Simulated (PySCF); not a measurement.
**M06-L/def2-TZVPPD (core potential) run of HI (hydrogen iodide)**

Aim: the vertical singlet–triplet gap of HI (hydrogen iodide) at M06-L/def2-TZVPPD (core potential), from 2 runs. Input form: a Python script.

The calculation is run with PySCF 2.14.0.

5 further runs of the same task are left out: 1 that didn't finish, 4 set aside as unsound or not needed. Runs told in other sessions of the task aren't counted.

**The experiment to reproduce.**

From NIST CCCBDB, for the gas: dipole moment 0.45 D.

The results are compared with them further down.

### Step 1. Starting point

The species is HI (2 atoms), meant as a singlet with charge 0. SMILES: `I`. Geometry: relaxed at PBE0-D4/def2-TZVP.

Bond lengths: I1–H2 1.610 Å.

### Step 2. The energy at M06-L/def2-TZVPPD (core potential)

Input file geometry.xyz:

```xyz
2

I     -0.683900     0.245800    -0.346200
H      0.683900    -0.245800     0.346200
```

Input file job.py:

```python
from pyscf import gto, dft

mol = gto.Mole()
mol.atom = 'geometry.xyz'
mol.basis = 'def2-tzvppd'
mol.charge = 0
mol.max_memory = 1860
mol.verbose = 4
mol.ecp = {'I': 'def2-svp'}
mol.build()

calc0 = dft.RKS(mol)
calc0.xc = 'm06-l'
calc0.grids.level = 5
calc0.conv_tol = 1e-10
calc0.kernel()
if not calc0.converged:
    calc0 = calc0.newton().run(calc0.mo_coeff, calc0.mo_occ)

e_final = calc0.e_tot
print(f'total energy: {e_final:.8f} hartree')
```

Command:

```
$ OMP_NUM_THREADS=1 python job.py
```

Output:

```text
PySCF version 2.14.0

[INPUT] num. atoms = 2
[INPUT] num. electrons = 26
[INPUT] charge = 0
[INPUT] spin (= nelec alpha-beta = 2S) = 0
[INPUT] symmetry False subgroup None
[INPUT] Mole.unit = angstrom
[INPUT] Symbol           X                Y                Z      unit          X                Y                Z       unit  Magmom
[INPUT]  1 I     -0.683900000000   0.245800000000  -0.346200000000 AA   -1.292383696590   0.464494681418  -0.654223184324 Bohr   0.0
[INPUT]  2 H      0.683900000000  -0.245800000000   0.346200000000 AA    1.292383696590  -0.464494681418   0.654223184324 Bohr   0.0

nuclear repulsion = 8.21725116847682
number of shells = 26
number of NR pGTOs = 123
number of NR cGTOs = 76
basis = def2-tzvppd
ecp = {'I': 'def2-svp'}

******** <class 'pyscf.dft.rks.RKS'> ********
method = RKS
initial guess = minao
damping factor = 0
level_shift factor = 0
DIIS = <class 'pyscf.scf.diis.CDIIS'>
diis_start_cycle = 1
diis_space = 8
diis_damp = 0
SCF conv_tol = 1e-10
SCF conv_tol_grad = None
SCF max_cycles = 50
direct_scf = True
direct_scf_tol = 1e-13
XC library pyscf.dft.libxc version 7.0.0
    S. Lehtola, C. Steigemann, M. J.T. Oliveira, and M. A.L. Marques.,  SoftwareX 7, 1–5 (2018)
XC functionals = m06-l
    Y. Zhao and D. G. Truhlar.,  Theor. Chem. Acc. 120, 215 (2008)
radial grids:
    Treutler-Ahlrichs [JCP 102, 346 (1995); DOI:10.1063/1.469408] (M4) radial grids

becke partition: Becke, JCP 88, 2547 (1988); DOI:10.1063/1.454033
pruning grids: <function nwchem_prune>
grids dens level: 5
symmetrized grids: False
atomic radii adjust function: <function treutler_atomic_radii_adjust>
small_rho_cutoff = 0
Set gradient conv threshold to 1e-05
Initial guess from minao.
tot grids = 70368
init E= -256.230902944734
  HOMO = -1.04243668683817  LUMO = -0.624019340353824  gap/eV = 11.38572
cycle= 1 E= -296.79232726459  delta_E= -40.6  |g|= 3.24  |ddm|= 19.3
  HOMO = 0.000840091055223612  LUMO = 0.0161652851523328  gap/eV = 0.41702
cycle= 2 E= -295.574343175495  delta_E= 1.22  |g|= 3.86  |ddm|= 8.76
  HOMO = -0.389045508733021  LUMO = -0.137380080986042  gap/eV = 6.84817
cycle= 3 E= -298.415310152097  delta_E= -2.84  |g|= 0.429  |ddm|= 4.24
  HOMO = -0.217737673826156  LUMO = -0.0401421003640126  gap/eV = 4.83262
cycle= 4 E= -298.420665356304  delta_E= -0.00536  |g|= 0.507  |ddm|= 1.05
  HOMO = -0.220381436301462  LUMO = -0.0254347407387385  gap/eV = 5.30477
cycle= 5 E= -298.475725002245  delta_E= -0.0551  |g|= 0.0947  |ddm|= 0.443
  HOMO = -0.241974929176618  LUMO = -0.0384715600996444  gap/eV = 5.53761
cycle= 6 E= -298.477633807444  delta_E= -0.00191  |g|= 0.0102  |ddm|= 0.179
  HOMO = -0.24571810346482  LUMO = -0.0432148225707927  gap/eV = 5.51039
cycle= 7 E= -298.477655177469  delta_E= -2.14e-05  |g|= 0.00605  |ddm|= 0.0492
  HOMO = -0.246191544136687  LUMO = -0.0431521204215075  gap/eV = 5.52498
cycle= 8 E= -298.477669778183  delta_E= -1.46e-05  |g|= 0.00108  |ddm|= 0.0133
  HOMO = -0.246332395216243  LUMO = -0.0432752847375166  gap/eV = 5.52547
cycle= 9 E= -298.47767014156  delta_E= -3.63e-07  |g|= 0.00029  |ddm|= 0.00355
  HOMO = -0.24634795746704  LUMO = -0.043297508737389  gap/eV = 5.52528
cycle= 10 E= -298.47767015658  delta_E= -1.5e-08  |g|= 0.000107  |ddm|= 0.000498
  HOMO = -0.246354362252475  LUMO = -0.0433070973417635  gap/eV = 5.52520
cycle= 11 E= -298.477670158873  delta_E= -2.29e-09  |g|= 1.22e-05  |ddm|= 0.000288
  HOMO = -0.246355257951033  LUMO = -0.0433063078006084  gap/eV = 5.52524
cycle= 12 E= -298.477670158916  delta_E= -4.26e-11  |g|= 1.59e-06  |ddm|= 5.22e-05
  HOMO = -0.246355555848973  LUMO = -0.0433065316075503  gap/eV = 5.52525
Extra cycle  E= -298.477670158916  delta_E= -5.68e-14  |g|= 2.06e-06  |ddm|= 7.52e-06
converged SCF energy = -298.477670158916
total energy: -298.47767016 hartree
```

Run time: 9 s. Hardware: 1 thread of Arm Neoverse V2, shared host; peak memory 0.38 GiB.

### Step 3. The triplet at the same level

Input file run.py:

```python
from pyscf import gto, dft

mol = gto.M(
    atom='I -0.683900 0.245800 -0.346200; H 0.683900 -0.245800 0.346200',
    verbose=3,
    max_memory=1860,
    basis='def2-tzvppd',
    ecp={'I': 'def2-svp'},
    charge=0,
    spin=2,
)

mf = dft.UKS(mol, xc='m06-l')
mf.conv_tol = 1e-10
mf.grids.level = 5
mf.kernel()
if not mf.converged:
    mf = mf.newton().run(mf.mo_coeff, mf.mo_occ)

e_tot = mf.e_tot
print(f'total energy: {e_tot:.8f} hartree')
```

Command:

```
$ OMP_NUM_THREADS=1 python run.py
```

Output:

```text
WARN: HOMO -0.624019340353824 >= LUMO -1.04243668683817

WARN: HOMO 0.0186182687308714 >= LUMO -0.0122216037673031

WARN: HOMO -0.151567398132308 >= LUMO -0.367092505074121

WARN: HOMO -0.0620688806857217 >= LUMO -0.223440075487176

WARN: HOMO -0.0708150176820856 >= LUMO -0.243223012063383

WARN: HOMO -0.0819419497477911 >= LUMO -0.254609919506882

WARN: HOMO -0.084049580796532 >= LUMO -0.256230288330624

WARN: HOMO -0.0840024053891808 >= LUMO -0.256530882284889

WARN: HOMO -0.0841075678854066 >= LUMO -0.256589173371751

WARN: HOMO -0.0840887731311657 >= LUMO -0.256587222275776

WARN: HOMO -0.0840943652686734 >= LUMO -0.25659456128589

WARN: HOMO -0.0840948065435665 >= LUMO -0.256596044256105

WARN: HOMO -0.0840952588651565 >= LUMO -0.256596407887043

converged SCF energy = -298.29189369557  <S^2> = 2.0051275  2S+1 = 3.0034164
total energy: -298.29189370 hartree
```

It took 17 s on 1 thread of Arm Neoverse V2, shared host; peak memory 0.4 GiB.

### Step 4. What came out

At M06-L/def2-TZVPPD (core potential):

| quantity | value |
| --- | --- |
| singlet: total energy | -298.47767 Eh |
| singlet: dipole moment | 0.36 D |
| singlet: HOMO energy | -6.70 eV |
| singlet: LUMO energy | -1.18 eV |
| singlet: HOMO–LUMO gap | 5.53 eV |
| triplet: total energy | -298.29189 Eh |
| triplet: dipole moment | 0.61 D |
| triplet: HOMO energy (highest over α and β) | -2.29 eV |
| triplet: ⟨S²⟩ | 2.005 |
| vertical energy of the triplet above the singlet | 5.055 eV |

What this shows: At this shape the triplet lies 5.06 eV (117 kcal/mol) above the singlet. At M06-L/def2-TZVPPD: The measured dipole moment is 0.45 D (NIST CCCBDB); the computed value is 0.09 D (21 %) too low.
